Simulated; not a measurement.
# C7H8ClN: one molecule under many settings, part 2 of 2

Gaussian basis; the settings change from run to run. Earlier steps stand in the parts before.

## (9) B97M-V/def2-TZVP

in.yaml

```yaml
crystal:
  periodic: [false, false, false]
  atoms:
    - {symbol: C, position_ang: [2.528398, -0.922553, -0.092091]}
    - {symbol: C, position_ang: [1.118825, -0.428411, -0.052984]}
    - {symbol: C, position_ang: [0.329966, -0.374629, -1.198121]}
    - {symbol: C, position_ang: [-0.975589, 0.078877, -1.184277]}
    - {symbol: C, position_ang: [-1.559362, 0.508709, 0.006897]}
    - {symbol: N, position_ang: [-2.883584, 0.912384, 0.050586]}
    - {symbol: C, position_ang: [-0.792068, 0.465673, 1.169120]}
    - {symbol: C, position_ang: [0.511347, 0.006511, 1.121876]}
    - {symbol: Cl, position_ang: [1.412570, -0.018504, 2.602024]}
    - {symbol: H, position_ang: [3.231200, -0.157437, 0.248518]}
    - {symbol: H, position_ang: [2.802898, -1.210857, -1.107505]}
    - {symbol: H, position_ang: [2.667130, -1.789677, 0.559198]}
    - {symbol: H, position_ang: [0.761785, -0.702588, -2.138061]}
    - {symbol: H, position_ang: [-1.551877, 0.097098, -2.103171]}
    - {symbol: H, position_ang: [-3.130001, 1.507911, 0.823753]}
    - {symbol: H, position_ang: [-3.262098, 1.241397, -0.822107]}
    - {symbol: H, position_ang: [-1.209531, 0.786097, 2.116337]}
basis:
  gaussian: {orbitals: def2-TZVP}
hamiltonian: {xc: {name: B97M-V}}
output: {forces: true}
```

Command:

```
$ dft run in.yaml --threads 2 --pin off --events-out ev --progress --plain --max-ram 22528MiB --backend cuda --devices 0, --max-vram 18GiB
```

Log:

```text
Functional definition: B97M-V
  name "B97M-V"
  cite "Mardirossian & Head-Gordon, J. Chem. Phys. 142, 074111 (2015) doi:10.1063/1.4907719"
  cite "Becke, J. Chem. Phys. 107, 8554 (1997) doi:10.1063/1.475007"
  cite "Vydrov & Van Voorhis, J. Chem. Phys. 133, 244103 (2010) doi:10.1063/1.3521275"
  # Of w^i u^j: cxij and so on, Table III.
  parameter cx00 = 1.000
  parameter cx01 = 1.308
  parameter cx02 = 1.901
  parameter cx10 = 0.416
  parameter cx11 = 3.070
  parameter css00 = 1.000
  parameter css02 = -1.855
  parameter css10 = -5.668
  parameter css32 = -20.497
  parameter css42 = -20.364
  parameter cos00 = 1.000
  parameter cos01 = 1.573
  parameter cos03 = -6.298
  parameter cos10 = 2.535
  parameter cos32 = -6.427
  parameter b = 6.0
  parameter c = 0.01
  gx(w, u) = cx00 + cx01*u + cx02*u^2 + (cx10 + cx11*u)*w
  gss(w, u) = css00 + css02*u^2 + css10*w + (css32*w^3 + css42*w^4)*u^2
  gos(w, u) = cos00 + cos01*u + cos03*u^3 + cos10*w + cos32*w^3*u^2
  exchange = spin_sum(e_x_unif_s*gx(b97_w, b97_u_x))
  correlation = spin_sum(e_c_pw_mod_same_spin*gss(b97_w, b97_u_same))
      + integral(e_c_pw_mod_opposite_spin*gos(b97_w_opposite, b97_u_opposite)) + vv10(b, c)
2023 factors; their error is unknown
mean field evaluation 1: about -21383.5734 eV, gradient 8.9e1 eV
mean field evaluation 2: about -21354.0948 eV, gradient 1.4e2 eV
mean field evaluation 4: about -21402.6490 eV, gradient 1.3e1 eV
mean field evaluation 8: about -21403.0900 eV, gradient 4.9e-1 eV
mean field evaluation 16: about -21403.0258 eV, gradient 2.8e-3 eV
mean field -21403.02576857 eV, -786.5466895030 hartree, gradient 5.4e-5 eV, S^2 0.000000; 0 other end points of the search recorded, 0 dependent functions left out
the calculation of the forces begins
reference -21403.02583728 eV, -786.5466920280 hartree; 37, 37 occupied and 296, 296 virtual orbitals, 2023 factors
Total energy: -21403.02583728 eV, -786.5466920280 hartree
Atom 0 at     2.528398    -0.922553    -0.092091 Å, force     0.006444    -0.003214    -0.011465 eV/Å
Atom 1 at     1.118825    -0.428411    -0.052984 Å, force     0.051475    -0.018257    -0.005523 eV/Å
Atom 2 at     0.329966    -0.374629    -1.198121 Å, force     0.016626    -0.032376    -0.080709 eV/Å
Atom 3 at    -0.975589     0.078877    -1.184277 Å, force    -0.066063     0.001069    -0.074865 eV/Å
Atom 4 at    -1.559362     0.508709     0.006897 Å, force     0.080771     0.044474    -0.029397 eV/Å
Atom 5 at    -2.883584     0.912384     0.050586 Å, force    -0.097373    -0.001833     0.011473 eV/Å
Atom 6 at    -0.792068     0.465673     1.169120 Å, force    -0.054508     0.030340     0.103472 eV/Å
Atom 7 at     0.511347     0.006511     1.121876 Å, force    -0.090407    -0.001806    -0.122304 eV/Å
Atom 8 at     1.412570    -0.018504     2.602024 Å, force     0.031220    -0.002667     0.038922 eV/Å
Atom 9 at     3.231200    -0.157437     0.248518 Å, force    -0.086033    -0.129890    -0.041699 eV/Å
Atom 10 at     2.802898    -1.210857    -1.107505 Å, force    -0.037837     0.043135     0.157441 eV/Å
Atom 11 at     2.667130    -1.789677     0.559198 Å, force     0.004437     0.133154    -0.092002 eV/Å
Atom 12 at     0.761785    -0.702588    -2.138061 Å, force    -0.057035     0.050698     0.152100 eV/Å
Atom 13 at    -1.551877     0.097098    -2.103171 Å, force     0.076088     0.008043     0.141613 eV/Å
Atom 14 at    -3.130001     1.507911     0.823753 Å, force     0.069866    -0.064323    -0.148772 eV/Å
Atom 15 at    -3.262098     1.241397    -0.822107 Å, force     0.095619    -0.016875     0.148466 eV/Å
Atom 16 at    -1.209531     0.786097     2.116337 Å, force     0.056711    -0.039670    -0.146752 eV/Å
Dipole moment:    -0.339785     0.260636    -0.311543 e Å
```

It took 3.2 s on 1 × H100 (card shared with other runs) with 2 threads of AMD EPYC 7R13, shared host; peak host memory 0.98 GiB.

Largest force 0.177 eV/Å, dipole 2.54 D.

## (10) wB97/def2-TZVPP

Set apart from the defaults: charge -1, multiplicity 2, a grid of angular degree 23, the search for lower states set to light.

Edit in.yaml of step 9 so:

```diff
@@ -21,4 +21,6 @@
 basis:
-  gaussian: {orbitals: def2-TZVP}
-hamiltonian: {xc: {name: B97M-V}}
-output: {forces: true}
+  gaussian: {orbitals: def2-TZVPP, final_grid: {core_spheres: 8, valence_spheres: 7, degree: 23}}
+total_charge: -1
+magnetization: {spin_polarized: true, initial_magnetization: 1}
+hamiltonian: {xc: {name: wB97}}
+scf: {lower_state_search: light}
```

Launched as before.

Log (excerpt; [...] marks lines left out):

```text
Functional definition: wB97
  name "wB97"
  cite "Chai & Head-Gordon, J. Chem. Phys. 128, 084106 (2008) doi:10.1063/1.2834918"
  cite "Becke, J. Chem. Phys. 107, 8554 (1997) doi:10.1063/1.475007"
[...]
  # The coefficients of nought are those of the uniform gas.
[...]
      + integral(e_c_pw_opposite_spin*poly(b97_u_opposite, 1, cos1, cos2, cos3, cos4))
2181 factors; their error is unknown
621 factors; integrals over basis functions are off by at most 1.7e-5 eV
[...]
mean field -21402.90335796 eV, -786.5421909961 hartree, gradient 3.3e-5 eV, S^2 0.771439; 2 other end points of the search recorded, 0 dependent functions left out
reference -21402.90334501 eV, -786.5421905203 hartree; 38, 37 occupied and 364, 365 virtual orbitals, 2181 factors
Total energy: -21402.90334501 eV, -786.5421905203 hartree
```

Run time: 6 s. Hardware: 1 × H100 (card shared with other runs) with 2 threads of AMD EPYC 7R13, shared host; peak host memory 1.1 GiB.

⟨S²⟩ 0.771.

## (11) The runs in one table

| level | charge | multiplicity | geometry | functions | energy (eV) | time |
| --- | --- | --- | --- | --- | --- | --- |
| SPW92/6-31G | 0 | 1 | shaken, point charge | 101 | -21274.293 | 7 s |
| B97/cc-pVDZ | 0 | 1 | relaxed | 170 | -21398.364 | 9 s |
| SPW92/aug-cc-pVTZ | 0 | 1 | relaxed | 602 | -21285.823 | 4.6 s |
| CCSD(T)/cc-pVTZ | 0 | 1 | shaken | 386 | -21345.571 | 2.1 min |
| BLYP/cc-pVDZ | 0 | 1 | relaxed | 170 | -21399.549 | 12 s |
| wPBEh/cc-pVTZ | 0 | 3 | relaxed | 386 | -21388.893 | 17 s |
| PBE-QIDH/pcseg-2 | 0 | 1 | shaken | 386 | -21374.078 | 5.5 s |
| B97M-V/def2-TZVP | 0 | 1 | relaxed | 333 | -21403.026 | 3.2 s |
| wB97/def2-TZVPP | -1 | 2 | relaxed | 402 | -21402.903 | 6 s |

## (12) Results

The summary covers parts 1 to 2.

| quantity | value |
| --- | --- |
| runs | 9 |
| quickest | B97M-V/def2-TZVP, 3.2 s |
| slowest | CCSD(T)/cc-pVTZ, 2.1 min |
| spread of total energies, same state and geometry | 117.2 eV |
| dipole, same state and geometry | 2.47 to 2.54 D |

In words: Run time spans a factor of 38, from B97M-V/def2-TZVP to CCSD(T)/cc-pVTZ. The jobs differ in tasks and options as well as level. Total energies at one charge and spin differ by 117 eV between levels, so only differences within one level mean anything. At the PBE0-D4/def2-TZVP geometry and in the same state, the sound runs without point charges leave forces up to 0.73 eV/Å (SPW92/aug-cc-pVTZ), against 29.0 eV/Å where the atoms were moved.
